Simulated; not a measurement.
# C2H7ClOSi: one molecule under many settings

Aim: run C2H7ClOSi under a spread of inputs, and see what each costs and gives.

The runs use an electronic-structure code, Gaussian basis; the settings change from run to run.

**1. The relaxed structure**

An earlier PBE0-D4 in a triple-zeta def2 set relaxation fixed the geometry.

SMILES `CCO[SiH2]Cl`, 12 atoms, charge 0, spin multiplicity 1.

Atoms are counted from 1 here; the program's logs count them from 0.

Bond lengths: C1–C2 1.507 Å, C1–H6 1.092 Å, C1–H7 1.092 Å, C1–H8 1.092 Å, C2–O3 1.421 Å, C2–H9 1.098 Å, C2–H10 1.096 Å, O3–Si4 1.625 Å, Si4–Cl5 2.058 Å, Si4–H11 1.483 Å, Si4–H12 1.475 Å. Angles: C2–C1–H6 110.7°, C2–C1–H7 110.2°, C2–C1–H8 110.5°, H6–C1–H7 108.5°, H6–C1–H8 108.4°, H7–C1–H8 108.5°, C1–C2–O3 109.2°, C1–C2–H9 110.5°, C1–C2–H10 110.6°, O3–C2–H9 109.7°, O3–C2–H10 109.2°, H9–C2–H10 107.6°, C2–O3–Si4 124.4°, O3–Si4–Cl5 111.1°, O3–Si4–H11 111.3°, O3–Si4–H12 106.9°, Cl5–Si4–H11 106.0°, Cl5–Si4–H12 108.6° and more.

**2. wB97/aug-cc-pVTZ**

Set apart from the defaults: a grid of angular degree 11.

Contents of in.yaml:

```yaml
crystal:
  periodic: [false, false, false]
  atoms:
    - {symbol: C, position_ang: [-1.907407, 0.066821, -0.302563]}
    - {symbol: C, position_ang: [-0.580407, -0.017247, 0.406229]}
    - {symbol: O, position_ang: [0.466295, 0.135624, -0.542221]}
    - {symbol: Si, position_ang: [2.039006, -0.122207, -0.223027]}
    - {symbol: Cl, position_ang: [2.732650, 1.193434, 1.199433]}
    - {symbol: H, position_ang: [-1.997031, -0.724637, -1.049002]}
    - {symbol: H, position_ang: [-2.724987, -0.038072, 0.414390]}
    - {symbol: H, position_ang: [-2.010508, 1.029240, -0.807076]}
    - {symbol: H, position_ang: [-0.478366, -0.982801, 0.918513]}
    - {symbol: H, position_ang: [-0.496672, 0.769717, 1.163985]}
    - {symbol: H, position_ang: [2.259242, -1.478452, 0.334227]}
    - {symbol: H, position_ang: [2.775186, 0.113480, -1.478790]}
basis:
  gaussian: {orbitals: aug-cc-pVTZ, final_grid: {core_spheres: 5, valence_spheres: 4, degree: 11}}
hamiltonian: {xc: {name: wB97}}
```

The run is started by

```bash
dft run in.yaml --threads 4 --pin off --events-out ev --progress --plain --max-ram 10444MiB
```

Log:

```text
Functional definition: wB97
  name "wB97"
  cite "Chai & Head-Gordon, J. Chem. Phys. 128, 084106 (2008) doi:10.1063/1.2834918"
  cite "Becke, J. Chem. Phys. 107, 8554 (1997) doi:10.1063/1.475007"
  parameter omega = 0.4/bohr
  parameter cx1 = 1.13116
  parameter cx2 = -2.74915
  parameter cx3 = 12.0900
  parameter cx4 = -5.71642
  parameter css1 = -2.55352
  parameter css2 = 11.8926
  parameter css3 = -26.9452
  parameter css4 = 17.0927
  parameter cos1 = 3.99051
  parameter cos2 = -17.0066
  parameter cos3 = 1.07292
  parameter cos4 = 8.88211
  # The coefficients of nought are those of the uniform gas.
  exchange = spin_sum(e_x_unif_sr(omega)*poly(b97_u_x, 1, cx1, cx2, cx3, cx4)) + exact_x_lr(omega)
  correlation = spin_sum(e_c_pw_same_spin*poly(b97_u_same, 1, css1, css2, css3, css4))
      + integral(e_c_pw_opposite_spin*poly(b97_u_opposite, 1, cos1, cos2, cos3, cos4))
1739 factors; their error is unknown
880 factors; integrals over basis functions are off by at most 3.5e-5 eV
mean field evaluation 1: about -24634.5424 eV, gradient 5.0e1 eV
mean field evaluation 2: about -24635.2283 eV, gradient 5.1e1 eV
mean field evaluation 4: about -24639.5015 eV, gradient 2.2e0 eV
mean field evaluation 8: about -24639.5521 eV, gradient 2.4e-1 eV
mean field evaluation 16: about -24639.5041 eV, gradient 3.2e-3 eV
mean field -24639.50405770 eV, -905.4850728647 hartree, gradient 5.7e-5 eV, S^2 0.000000; 0 other end points of the search recorded, 0 dependent functions left out
reference -24639.50404001 eV, -905.4850722148 hartree; 29, 29 occupied and 370, 370 virtual orbitals, 1739 factors
Total energy: -24639.50404001 eV, -905.4850722148 hartree
```

Wall time 10 s (4 threads of Arm Neoverse N1, shared host); peak memory 1.5 GiB.

**3. BLYP/STO-3G**

Set apart from the defaults: a grid of angular degree 23, D3(BJ) with three-body dispersion, the search for lower states set to light.

in.yaml, as its differences from that of step 2:

```diff
@@ -16,3 +16,5 @@
 basis:
-  gaussian: {orbitals: aug-cc-pVTZ, final_grid: {core_spheres: 5, valence_spheres: 4, degree: 11}}
-hamiltonian: {xc: {name: wB97}}
+  gaussian: {orbitals: STO-3G, final_grid: {core_spheres: 8, valence_spheres: 7, degree: 23}}
+hamiltonian: {xc: {name: BLYP}, dispersion: d3bjatm}
+scf: {lower_state_search: light}
+output: {forces: true}
```

Same command.

Log, cut to the lines that bear on the results:

```text
Functional definition: BLYP
  name "BLYP"
  cite "Becke, Phys. Rev. A 38, 3098 (1988) doi:10.1103/PhysRevA.38.3098"
  cite "Lee, Yang & Parr, Phys. Rev. B 37, 785 (1988) doi:10.1103/PhysRevB.37.785"
[...]
506 factors; integrals over basis functions are off by at most 3.4e-5 eV
[...]
mean field -24350.36637396 eV, -894.8594589720 hartree, gradient 1.6e-5 eV, S^2 0.000000; 0 other end points of the search recorded, 0 dependent functions left out
[...]
reference -24350.36660539 eV, -894.8594674768 hartree; 29, 29 occupied and 11, 11 virtual orbitals, 506 factors
Total energy: -24350.91209045 eV, -894.8795136831 hartree
Atom 0 at    -1.907407     0.066821    -0.302563 Å, force    -1.269982     0.084744    -0.610375 eV/Å
Atom 1 at    -0.580407    -0.017247     0.406229 Å, force     1.056846    -0.359088     1.178099 eV/Å
Atom 2 at     0.466295     0.135624    -0.542221 Å, force    -0.596467     0.869011    -2.842997 eV/Å
Atom 3 at     2.039006    -0.122207    -0.223027 Å, force     1.248019    -1.845627    -0.526014 eV/Å
Atom 4 at     2.732650     1.193434     1.199433 Å, force     0.723046     1.185195     1.307329 eV/Å
Atom 5 at    -1.997031    -0.724637    -1.049002 Å, force    -0.064001    -0.464547    -0.439604 eV/Å
Atom 6 at    -2.724987    -0.038072     0.414390 Å, force    -0.480311    -0.059043     0.405148 eV/Å
Atom 7 at    -2.010508     1.029240    -0.807076 Å, force    -0.079597     0.565469    -0.308599 eV/Å
Atom 8 at    -0.478366    -0.982801     0.918513 Å, force    -0.181038    -0.921983     0.722101 eV/Å
Atom 9 at    -0.496672     0.769717     1.163985 Å, force    -0.155766     0.727035     0.949944 eV/Å
Atom 10 at     2.259242    -1.478452     0.334227 Å, force     0.090000     0.320425    -0.157126 eV/Å
Atom 11 at     2.775186     0.113480    -1.478790 Å, force    -0.290749    -0.101592     0.322093 eV/Å
Dipole moment:    -0.332315    -0.374786    -0.217193 e Å
```

Run time: 0.65 s. Hardware: 4 threads of Arm Neoverse N1, shared host.

Largest force 3.032 eV/Å, dipole 2.62 D.

**4. revPBE0/def2-SVP**

This run has coordinates scaled by 1.12.

Contents of in.yaml:

```yaml
crystal:
  periodic: [false, false, false]
  atoms:
    - {symbol: C, position_ang: [-2.136296, 0.074840, -0.338871]}
    - {symbol: C, position_ang: [-0.650056, -0.019317, 0.454977]}
    - {symbol: O, position_ang: [0.522250, 0.151899, -0.607288]}
    - {symbol: Si, position_ang: [2.283687, -0.136872, -0.249790]}
    - {symbol: Cl, position_ang: [3.060568, 1.336646, 1.343365]}
    - {symbol: H, position_ang: [-2.236675, -0.811594, -1.174882]}
    - {symbol: H, position_ang: [-3.051985, -0.042641, 0.464117]}
    - {symbol: H, position_ang: [-2.251769, 1.152749, -0.903926]}
    - {symbol: H, position_ang: [-0.535770, -1.100737, 1.028734]}
    - {symbol: H, position_ang: [-0.556272, 0.862083, 1.303663]}
    - {symbol: H, position_ang: [2.530351, -1.655866, 0.374334]}
    - {symbol: H, position_ang: [3.108208, 0.127098, -1.656244]}
basis:
  gaussian: {orbitals: def2-SVP}
hamiltonian: {xc: {name: revPBE0}}
```

Same command.

Log, cut to the lines that bear on the results:

```text
Functional definition: revPBE0
  name "revPBE0"
  cite "Zhang & Yang, Phys. Rev. Lett. 80, 890 (1998) doi:10.1103/PhysRevLett.80.890"
  cite "Adamo & Barone, J. Chem. Phys. 110, 6158 (1999) doi:10.1063/1.478522"
  cite "Perdew, Burke & Ernzerhof, Phys. Rev. Lett. 77, 3865 (1996) doi:10.1103/PhysRevLett.77.3865"
[...]
1113 factors; integrals over basis functions are off by at most 9.5e-4 eV
[...]
mean field -24619.86760705 eV, -904.7634466133 hartree, gradient 1.5e-5 eV, S^2 0.000000; 0 other end points of the search recorded, 0 dependent functions left out
reference -24619.86764488 eV, -904.7634480037 hartree; 29, 29 occupied and 84, 84 virtual orbitals, 1113 factors
Total energy: -24619.86764488 eV, -904.7634480037 hartree
```

Wall time 1.9 s (4 threads of Arm Neoverse N1, shared host).

**5. RPA/ANO-RCC-VTZP**

This run has charge +1, multiplicity 2, correlated electrons set to all.

Contents of in.yaml:

```yaml
crystal:
  periodic: [false, false, false]
  atoms:
    - {symbol: C, position_ang: [-1.907407, 0.066821, -0.302563]}
    - {symbol: C, position_ang: [-0.580407, -0.017247, 0.406229]}
    - {symbol: O, position_ang: [0.466295, 0.135624, -0.542221]}
    - {symbol: Si, position_ang: [2.039006, -0.122207, -0.223027]}
    - {symbol: Cl, position_ang: [2.732650, 1.193434, 1.199433]}
    - {symbol: H, position_ang: [-1.997031, -0.724637, -1.049002]}
    - {symbol: H, position_ang: [-2.724987, -0.038072, 0.414390]}
    - {symbol: H, position_ang: [-2.010508, 1.029240, -0.807076]}
    - {symbol: H, position_ang: [-0.478366, -0.982801, 0.918513]}
    - {symbol: H, position_ang: [-0.496672, 0.769717, 1.163985]}
    - {symbol: H, position_ang: [2.259242, -1.478452, 0.334227]}
    - {symbol: H, position_ang: [2.775186, 0.113480, -1.478790]}
basis:
  gaussian: {orbitals: ANO-RCC-VTZP}
total_charge: 1
magnetization: {spin_polarized: true, initial_magnetization: 1}
hamiltonian: {xc: {name: HF}}
correlation: {method: rpa, electrons: all}
```

Same command.

Log:

```text
Functional definition: HF
  name "HF"
  cite "Fock, Z. Phys. 61, 126 (1930) doi:10.1007/BF01340294"
  parent pbe
  exchange = exact_x
  correlation = 0
1480 factors; integrals over basis functions are off by at most 1.0e-3 eV
mean field evaluation 1: about -24618.3669 eV, gradient 4.0e1 eV
mean field evaluation 2: about -24618.5380 eV, gradient 4.0e1 eV
mean field evaluation 4: about -24625.9008 eV, gradient 5.8e0 eV
mean field evaluation 8: about -24626.2593 eV, gradient 1.4e0 eV
mean field evaluation 16: about -24626.6685 eV, gradient 1.4e-3 eV
mean field evaluation 32: about -24626.6680 eV, gradient 2.5e-1 eV
mean field evaluation 64: about -24624.0164 eV, gradient 1.9e1 eV
mean field evaluation 96: about -24626.5774 eV, gradient 3.1e-1 eV
mean field evaluation 128: about -24625.3427 eV, gradient 1.3e1 eV
mean field -24627.44727652 eV, -905.0419943287 hartree, gradient 2.1e-6 eV, S^2 0.762600; 13 other end points of the search recorded, 0 dependent functions left out
reference -24627.44727652 eV, -905.0419943287 hartree; 29, 28 occupied and 227, 228 virtual orbitals, 1480 factors
Total energy: -24659.05363560 eV, -906.2035066014 hartree
Relativity: scalar
```

Wall time 73 s (4 threads of Arm Neoverse N1, shared host); peak memory 0.97 GiB.

⟨S²⟩ 0.763.

**6. SPW92/cc-pVDZ**

Set apart from the defaults: charge +1, multiplicity 2, restricted open-shell orbitals, high accuracy.

in.yaml, as its differences from that of step 5:

```diff
@@ -16,6 +16,7 @@
 basis:
-  gaussian: {orbitals: ANO-RCC-VTZP}
+  gaussian: {orbitals: cc-pVDZ}
 total_charge: 1
-magnetization: {spin_polarized: true, initial_magnetization: 1}
-hamiltonian: {xc: {name: HF}}
-correlation: {method: rpa, electrons: all}
+magnetization: {spin_polarized: false, initial_magnetization: 1}
+hamiltonian: {xc: {name: SPW92}}
+accuracy: high
+output: {forces: true}
```

Launched as before.

Log, cut to the lines that bear on the results:

```text
Functional definition: SPW92
  name "SPW92"
  cite "Dirac, Proc. Camb. Phil. Soc. 26, 376 (1930) doi:10.1017/S0305004100016108"
  cite "Slater, Phys. Rev. 81, 385 (1951) doi:10.1103/PhysRev.81.385"
  cite "Perdew & Wang, Phys. Rev. B 45, 13244 (1992) doi:10.1103/PhysRevB.45.13244"
[...]
2735 factors; integrals over basis functions are off by at most 7.7e-9 eV
[...]
mean field -24519.73063707 eV, -901.0834808419 hartree, gradient 1.2e-8 eV, S^2 0.750000; 10 other end points of the search recorded, 0 dependent functions left out
[...]
reference -24519.73064069 eV, -901.0834809748 hartree; 29, 28 occupied and 84, 85 virtual orbitals, 2735 factors
Total energy: -24519.73064069 eV, -901.0834809748 hartree
Atom 0 at    -1.907407     0.066821    -0.302563 Å, force     0.998257    -0.285601     1.094878 eV/Å
Atom 1 at    -0.580407    -0.017247     0.406229 Å, force    -1.104135     0.937008    -2.482680 eV/Å
Atom 2 at     0.466295     0.135624    -0.542221 Å, force    -2.221960    -0.675690     0.513008 eV/Å
Atom 3 at     2.039006    -0.122207    -0.223027 Å, force     2.128038     0.747422     0.128011 eV/Å
Atom 4 at     2.732650     1.193434     1.199433 Å, force     0.048709    -0.090404     0.192125 eV/Å
Atom 5 at    -1.997031    -0.724637    -1.049002 Å, force    -0.083027    -0.475599    -0.650942 eV/Å
Atom 6 at    -2.724987    -0.038072     0.414390 Å, force    -0.435311    -0.031391     0.405596 eV/Å
Atom 7 at    -2.010508     1.029240    -0.807076 Å, force    -0.106556     0.674810    -0.471066 eV/Å
Atom 8 at    -0.478366    -0.982801     0.918513 Å, force     0.296334    -0.765121     0.603834 eV/Å
Atom 9 at    -0.496672     0.769717     1.163985 Å, force     0.197014     0.543263     0.883552 eV/Å
Atom 10 at     2.259242    -1.478452     0.334227 Å, force    -0.034187    -0.707120     0.269991 eV/Å
Atom 11 at     2.775186     0.113480    -1.478790 Å, force     0.316825     0.128423    -0.486307 eV/Å
Dipole moment:    -0.366707    -0.423246    -0.045981 e Å
```

It took 14 s on 4 threads of Arm Neoverse N1, shared host.

Largest force 2.874 eV/Å.

[end of part 1 of 2]
